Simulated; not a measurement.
# NbCr2: densities and their differences

Aim: see in NbCr2 how the density differs from that of free atoms, which states sit where, how compression changes the bonding charge and how the functional moves the density. The geometry is as listed and is not relaxed.

Method: DFT PBE, scalar-relativistic, plane waves, PAW.

## Step 1: The structure to begin with

The structure is cubic, space group Fd-3m (No. 227). The conventional cell has a = 6.974 Å, b = 6.974 Å, c = 6.974 Å, α = 90.00°, β = 90.00°, γ = 90.00°. Around Nb (site symmetry -43m) lie 12 Cr at 2.89 Å and 4 Nb at 3.02 Å. Cr (site symmetry -3m) is surrounded by 6 Cr at 2.47 Å.

Structure file:

```cif
data_structure
_symmetry_space_group_name_H-M 'P 1'
_symmetry_Int_Tables_number 1
_cell_length_a 4.9314
_cell_length_b 4.9314
_cell_length_c 4.9314
_cell_angle_alpha 60.000
_cell_angle_beta 60.000
_cell_angle_gamma 60.000
_cell_volume 84.80
loop_
_atom_site_label
_atom_site_type_symbol
_atom_site_fract_x
_atom_site_fract_y
_atom_site_fract_z
_atom_site_occupancy
Nb1 Nb 0.00000 0.00000 0.00000 1
Nb2 Nb 0.25000 0.25000 0.25000 1
Cr1 Cr 0.62500 0.62500 0.62500 1
Cr2 Cr 0.12500 0.62500 0.62500 1
Cr3 Cr 0.62500 0.62500 0.12500 1
Cr4 Cr 0.62500 0.12500 0.62500 1
```

The structure comes from the Crystallography Open Database.

## Step 2: Ground state at the listed geometry

Input file input.yaml:

```yaml
crystal:
  lattice:
    - [0.0, 3.487, 3.487]
    - [3.487, 0.0, 3.487]
    - [3.487, 3.487, 0.0]
  atoms:
    - { symbol: Nb, position: [0.0, 0.0, 0.0] }
    - { symbol: Nb, position: [0.25, 0.25, 0.25] }
    - { symbol: Cr, position: [0.625, 0.625, 0.625], spin: 3.0 }
    - { symbol: Cr, position: [0.125, 0.625, 0.625], spin: 3.0 }
    - { symbol: Cr, position: [0.625, 0.625, 0.125], spin: 3.0 }
    - { symbol: Cr, position: [0.625, 0.125, 0.625], spin: 3.0 }
magnetization:
  spin_polarized: true
basis:
  ecutwfc: 420
  fft_grid_basis: typed
kpoints:
  mp_grid: { grid: [8, 8, 8] }
hamiltonian:
  xc: pbe
  pseudopotentials: { kind: paw }
scf:
  occupations: { method: gaussian, width: 0.05 }
output:
  forces: true
  stress: true
  eigenvalues: true
  bader: true
  write_density: true
  volumetric_format: npy
  populations: true
  elf: true
```

The run is started by

```console
$ dft run input.yaml --threads 2 --pin off --max-ram 4096MiB --backend cpu --events-out ev --progress --plain --runs-dir out
```

Log, shortened:

```text
Warning: RAYON_NUM_THREADS=2 ignored (pool sized by the plan → 2); use --threads N
[...]
Pseudopotentials: kind: paw
Pseudopotential: Nb, paw, valence charge 13, recommended cutoff 420 eV (normal), Nb.paw
Pseudopotential: Cr, paw, valence charge 14, recommended cutoff 420 eV (normal), Cr.paw
Functional definition: PBE
[...]
Crystal: 6 atoms, lattice volume = 84.798 Å³
Basis set: ecut = 420 eV, 1639 PW (Γ), exchange–correlation on 72×72×72 points (8 copies of the dense FFT grid, shifted against one another)
Bands: 57, of which v1, the nominal top of the filled ones, is band 41 counted from 1 (40 counted from 0)
Symmetry: 48 space group operations
Space group: Fd-3m (ITA 227), of the structure as read, at distance tolerance 4.4e-5 Å
Magnetic group: BNS 227.128 (UNI 1630), of the structure as read, at distance tolerance 4.4e-5 Å
k-points: 29 of 512
[...]
Starting moments: Σ|m| = 12 μB on 4 of 6 sites
[...]
SCF iter   1: F=—  HF=-22628.762229 eV  |F-HF|=—  |Δ(HF+E_count)|=         —  Δρ=2.40e-1 (↑2.40e-1 ↓1.03e-1)  dr2=2.48e1  dr2_m=1.98e1  M=1.044 μB ∫|m|=1.512 μB  β_m=0.30  ethr=3.10e-3  ⟨swp⟩=5.3  Hψ=9948  notcnv=0
[...]
spin=Collinear: Kerker preconditioning applied to the charge; magnetization (m = ρ↑ − ρ↓) channel mixes plain (no charge-response kernel on spin).
[...]
SCF iter  12: F=-22615.771810 eV  HF=-22615.771810 eV  |F-HF|=1.64e-10  |Δ(HF+E_count)|=  2.07e-10  Δρ=3.18e-7 (↑3.18e-7 ↓2.79e-7)  dr2=2.25e-10  dr2_m=3.43e-11  M=0.000 μB ∫|m|=0.000 μB  ethr=2.81e-12  ⟨swp⟩=6.4  Hψ=11171  notcnv=0
[...]
WARN: the starting moments were not kept: the SCF closed with an absolute magnetisation of 1.9e-5 μB, where they sum to 12 μB in size (4 sites). That is at most 0.1 of that sum. Measured as dr2_m measures the in/out step, that magnetisation stands 2.7e-11 eV from none, at or under the [...]
Per-site moments (μB) at R_I (Å): [(5.34912069682525e-6, 1.1926479101593317), (5.349120696950225e-6, 1.192647910159332), (5.343316695414174e-7, 1.0170935552239653), (5.343316693666991e-7, 1.0170935552239653), (5.343316693582927e-7, 1.0170935552239653), (5.343316695315126e-7, 1.0170935552239653)]
Free energy (F): -22615.771810 eV
[...]
E sigma→0 (E₀):  -22615.766988 eV
Entropy (-TS):   -0.009643 eV (-1.607 meV/atom)
Fermi energy:    18.183067 eV
[...]
--- Forces (eV/Å), atoms counted from 1 ---
  atom   1  Nb     0.00000000     0.00000000     0.00000000
  atom   2  Nb     0.00000000     0.00000000    -0.00000000
  atom   3  Cr     0.00000000    -0.00000000     0.00000000
  atom   4  Cr     0.00000000    -0.00000000     0.00000000
  atom   5  Cr     0.00000000    -0.00000000     0.00000000
  atom   6  Cr     0.00000000    -0.00000000     0.00000000
[...]
--- Stress (GPa, compression-positive) ---
       -2.713917       0.000000       0.000000
       -0.000000      -2.713917      -0.000000
       -0.000000      -0.000000      -2.713917
  P = ⅓ Tr σ = -2.7139 GPa (-27.139 kbar)
--- Band table (eV; the first three rows and the last of 58) ---
[...]
--- Löwdin populations: 6 sites ---
  site symbol       q [e]    m [muB]
     0     Nb     12.8976     0.0000
     1     Nb     12.8976     0.0000
     2     Cr     13.9279     0.0000
     3     Cr     13.9279     0.0000
     4     Cr     13.9279     0.0000
     5     Cr     13.9279     0.0000
  spilling = 0.006013 (of n_electrons = 82.000000)
--- Bader charges: 6 sites ---
  site symbol  charge [e]  shift [e]    m [muB]
     0     Nb      0.6549     0.0000     0.0000
     1     Nb      0.6549     0.0000     0.0000
     2     Cr     -0.3274     0.0000     0.0000
     3     Cr     -0.3274     0.0000     0.0000
     4     Cr     -0.3274     0.0000     0.0000
     5     Cr     -0.3274     0.0000     0.0000
  estimated error of the sums over rays = 4.3e-4 e
```

Wall time 54 s (2 threads of Arm Neoverse N1, shared host); peak memory 0.54 GiB.

## Step 3: The fields of the base run

The maps below are laid out on this run's own conventional cell (a, b, c = 6.974, 6.974, 6.974 Å).

Density in a lattice plane of the grid's cell (edges 6.97 and 6.97 Å, at 0.125 of the third edge), which holds Cr.

Values in e/Å³, 12 rows by 12 columns:
```
0.53 0.33 0.26 0.51 9.17 9.23 0.56 0.29 0.26 0.24 0.22 0.31
0.24 0.26 0.29 0.56 9.24 9.17 0.51 0.26 0.33 0.53 0.31 0.22
0.27 0.51 0.56 0.38 0.56 0.51 0.27 0.24 0.53 1.22 0.53 0.24
0.51 9.17 9.23 0.56 0.29 0.26 0.24 0.22 0.31 0.53 0.33 0.26
0.56 9.23 9.17 0.51 0.26 0.33 0.53 0.31 0.22 0.24 0.26 0.29
0.38 0.56 0.51 0.27 0.24 0.53 1.22 0.53 0.24 0.27 0.51 0.56
0.56 0.29 0.26 0.24 0.22 0.31 0.53 0.33 0.26 0.51 9.17 9.23
0.51 0.26 0.33 0.53 0.31 0.22 0.24 0.26 0.29 0.56 9.24 9.17
0.27 0.24 0.53 1.22 0.53 0.24 0.27 0.51 0.56 0.38 0.56 0.51
0.24 0.22 0.31 0.53 0.33 0.26 0.51 9.17 9.23 0.56 0.29 0.26
0.53 0.31 0.22 0.24 0.26 0.29 0.56 9.23 9.17 0.51 0.26 0.33
1.22 0.53 0.24 0.27 0.51 0.56 0.38 0.56 0.51 0.27 0.24 0.53
```
Columns run along the first of these edges and rows up along the second, over one cell in 12 and 12 even steps from the bottom left corner. Atoms in the plane (fractional): Cr at (0.12, 0.63), Cr at (0.63, 0.12), Cr at (0.38, 0.88), Cr at (0.88, 0.38).

ELF in the same plane.

Ten even steps from '0' (0.14) to '9' (0.92):
```
320132025652023223442002
001231059995024432111000
123442059995013210000011
432232025652023102320024
200000100000232113431123
025652023223442002320132
059995024432111000001231
059995013210000011123442
025652023102320024432232
100000232113431123200000
023223442002320132025652
024432111000001231059995
013210000011123442059995
023102320024432232025652
232113431123200000100000
442002320132025652023223
111000001231059995024432
000011123442059995013210
320024432232025652023102
431123200000100000232113
```
Columns run along the first of these edges and rows up along the second, over one cell in 24 and 20 even steps from the bottom left corner. Atoms in the plane (fractional): Cr at (0.12, 0.63), Cr at (0.63, 0.12), Cr at (0.38, 0.88), Cr at (0.88, 0.38).

Both are smooth fields of the valence electrons: close to the nuclei they are not physical.

Outside the cores ELF peaks at 0.57 between the atoms, 1.5 Å from Cr.

The reference for the deformation density is the superposition of neutral spherical atoms (taken from a run stopped after its first cycle, not shown).

Deformation density: the crystal less neutral atoms. These are valence pseudo-densities (PAW): inside the atomic spheres they are not the true ones.

Deformation density in a lattice plane of the grid's cell (edges 4.93 and 4.93 Å, at 0.625 of the third edge), which holds Cr.

Ten even steps from ' ' (-355.19 × 10⁻³ e/Å³) to '@' (109.90 × 10⁻³ e/Å³):
```
@@@@%%%%%%%%%%%%%%@@@@@@@@%%%%##**++**##%%%%@@@@
%%%%%%%%%%@@@@@@%%%%%%%%%%@@@@%%%%%%%%%%%%@@@@@@
%%####%%%%@@@@@@%%%%%%####%%%%@@@@@@@@@@@@@@%%%%
##**++**##%%@@@@%%%%##**++**####%%@@@@@@@@@@%%##
++==----++##%%@@@@%%##++----==++++##%%@@@@@@##++
--::::::--++##%%@@%%##**--::::::--==##%%@@@@##++
==::    ::==**##%%@@%%##++--    ..--++##%%@@%%**
**==::    ::==**%%@@@@##++--..    ::++##%%@@%%##
##++--::::----++##@@@@%%##==--::::::--**##%%@@%%
%%##++----==++++##@@@@@@@@##++++==----++##%%@@@@
@@%%##**++****##%%@@@@@@@@@@%%####**++**##%%@@@@
@@@@%%%%####%%%%%%@@@@@@@@@@@@@@%%%%####%%%%%%@@
@@@@%%%%%%%%%%@@@@@@%%%%%%%%%%@@@@@@@@%%%%%%%%@@
%%%%%%%%%%@@@@@@@@%%%%##**++**##%%%%@@@@@@@@%%%%
%%%%%%%%%%%%@@@@@@%%##**++----++**##%%%%@@@@%%%%
%%%%%%%%%%%%%%@@%%%%##++==--::::==++**%%%%@@%%%%
%%%%####%%%%%%%%%%%%##++--::    ..::==**%%%%%%%%
%%%%%%##%%%%%%%%%%%%%%**==::..    ::--++##%%%%%%
%%%%%%%%%%%%%%%%%%@@%%%%**++==--::--==++##%%%%@@
@@%%%%%%%%%%%%%%%%@@@@@@%%##**++----++**##%%@@@@
```
Columns run along the first of these edges and rows up along the second, over one cell in 24 and 20 even steps from the bottom left corner. Atoms in the plane (fractional): Cr at (0.63, 0.63), Cr at (0.12, 0.63), Cr at (0.63, 0.13).

Cr–Cr (2.47 Å): Δρ is +0.08 e/Å³ at the midpoint.
Cr–Nb (2.89 Å): Δρ is +0.04 e/Å³ at the midpoint.
Nb–Nb (3.02 Å): Δρ is +0.01 e/Å³ at the midpoint.
In all about 0.46 e an atom is rearranged against the free atoms.
Bader charges: Nb +0.66 and Cr −0.33 e.

## Step 4: Energy-resolved densities and projections

The windows are set from the levels of the base run, in eV from its Fermi level.

Input file input.yaml:

```yaml
crystal:
  lattice:
    - [0.0, 3.487, 3.487]
    - [3.487, 0.0, 3.487]
    - [3.487, 3.487, 0.0]
  atoms:
    - { symbol: Nb, position: [0.0, 0.0, 0.0] }
    - { symbol: Nb, position: [0.25, 0.25, 0.25] }
    - { symbol: Cr, position: [0.625, 0.625, 0.625] }
    - { symbol: Cr, position: [0.125, 0.625, 0.625] }
    - { symbol: Cr, position: [0.625, 0.625, 0.125] }
    - { symbol: Cr, position: [0.625, 0.125, 0.625] }
magnetization:
  spin_polarized: true
basis:
  ecutwfc: 420
  fft_grid_basis: typed
kpoints:
  mp_grid: { grid: [8, 8, 8] }
hamiltonian:
  xc: pbe
  pseudopotentials: { kind: paw }
scf:
  occupations: { method: gaussian, width: 0.05 }
  n_extra_bands: 8
output:
  forces: true
  stress: false
  eigenvalues: true
  bader: false
  write_density: false
  volumetric_format: npy
  populations: true
  band_densities:
    - { e_range: [-0.25, 0.25] }
    - { e_range: [-1.2, 0.0] }
    - { e_range: [0.0, 1.2] }
    - { e_range: [-7.17, -4.77] }
    - { e_range: [-4.77, -2.38] }
  dos:
    e_range: [-30, 8]
    de: 0.02
    method: { smearing: { sigma: 0.03, scheme: gaussian } }
    projected: { site_lists: { Cr: [Cr], Nb: [Nb] } }
checkpoint:
  read: start.run
  write: ck
  compress: false
  write_wavefunctions: false
  write_every: 100000
```

The run is started by

```console
$ dft run input.yaml --threads 2 --pin off --max-ram 4096MiB --backend cpu --events-out ev --progress --plain --runs-dir out
```

Log, shortened:

```text
Warning: checkpoint.read: spin seed differs: saved 9caf96f6ce0a…, current a6cfeb5ae9b3…; the loaded state replaces the seed-built initial guess (but the starting_ns of a DFT+U solve that opens without the state's occupation matrices), so the run may converge into the producing seed's [...]
Warning: RAYON_NUM_THREADS=2 ignored (pool sized by the plan → 2); use --threads N
scf.n_extra_bands = 8 over 41 filled bands (N_el = 82.0): the run solves 49 bands
[...]
[... 4 set-up lines as earlier in the session ...]
[...]
Crystal: 6 atoms, lattice volume = 84.798 Å³
Basis set: ecut = 420 eV, 1639 PW (Γ), exchange–correlation on 72×72×72 points (8 copies of the dense FFT grid, shifted against one another)
Bands: 49, of which v1, the nominal top of the filled ones, is band 41 counted from 1 (40 counted from 0)
[... 1 set-up line as earlier in the session ...]
[...]
  atom   2  Nb    -0.00000000     0.00000000    -0.00000000
  atom   3  Cr     0.00000000    -0.00000000     0.00000000
  atom   4  Cr     0.00000000     0.00000000    -0.00000000
  atom   5  Cr     0.00000000    -0.00000000     0.00000000
  atom   6  Cr     0.00000000    -0.00000000     0.00000000
[...]
--- Band table (eV; the first three rows and the last of 58) ---
[...]
--- Löwdin populations: 6 sites ---
  site symbol       q [e]    m [muB]
     0     Nb     12.8977     0.0000
     1     Nb     12.8977     0.0000
     2     Cr     13.9279     0.0000
     3     Cr     13.9279     0.0000
     4     Cr     13.9279     0.0000
     5     Cr     13.9279     0.0000
  spilling = 0.006014 (of n_electrons = 82.000000)
--- Band densities, each state counted as filled ---
  window                                       electrons  max residual (eV)  cut levels
  e_range: [-0.25, 0.25]             1.728516 + 1.728516             9.4e-5           0
  e_range: [-1.2, 0]                 3.376953 + 3.376953             1.1e-6           0
  e_range: [0, 1.2]                  5.628906 + 5.628906             1.6e-6           0
  e_range: [-7.17, -4.77]            0.654297 + 0.654297             5.8e-7           0
  e_range: [-4.77, -2.38]            5.498047 + 5.498047             1.8e-6           0
```

Wall time 61 s (2 threads of Arm Neoverse N1, shared host); peak memory 0.56 GiB.

```tsv
window (eV from the Fermi level)	what it holds	electrons a cell	main Löwdin character
−7.2 to −4.8 eV	the lower third of the occupied valence band	1.31	Cr 4s (50 %) and Nb 5s (30 %)
−4.8 to −2.4 eV	the middle third of the occupied valence band	11.00	Cr 3d (55 %), Nb 4d (25 %) and Cr 4s (10 %)
−1.2 to 0.0 eV	the filled states just under the Fermi level	6.75	Cr 3d (70 %) and Nb 4d (20 %)
−0.25 to +0.25 eV	the states at the Fermi level	3.46	Cr 3d (70 %) and Nb 4d (30 %)
0.0 to +1.2 eV	the empty states just over the Fermi level	11.26	Cr 3d (70 %) and Nb 4d (25 %)
```

Density of the states at the Fermi level, scaled to one electron a cell, in a lattice plane of the grid's cell (edges 4.93 and 4.93 Å, at 0.625 of the third edge), which holds Cr.

Ten even steps from '0' (2.75 × 10⁻³ per Å³) to '9' (209.41 × 10⁻³ per Å³):
```
000000000000000011100000
000000000000000000000000
000000000000000000000000
010000000000010000000000
222210000001122210000001
246531000001246531000001
259973100001259973100001
137985210000137985210000
013564310000013564210000
001222210000001222110000
000001000000000001000000
000000000000000000000000
000000000000000000000000
000000000000111000000000
000000000001223210000000
000000000001246531000000
000000000001259973100000
000000000000137985210000
000000000000013564210000
000000000000001222210000
```
Columns run along the first of these edges and rows up along the second, over one cell in 24 and 20 even steps from the bottom left corner. Atoms in the plane (fractional): Cr at (0.63, 0.63), Cr at (0.12, 0.63), Cr at (0.63, 0.13).

Projected on a minimal set of atomic orbitals (Löwdin), they are Cr 3d (70 %) and Nb 4d (30 %). In space (atomic cells sized by Bader volumes) the density divides as Cr about 75 % and Nb about 25 %. 

[end of part 1 of 2]
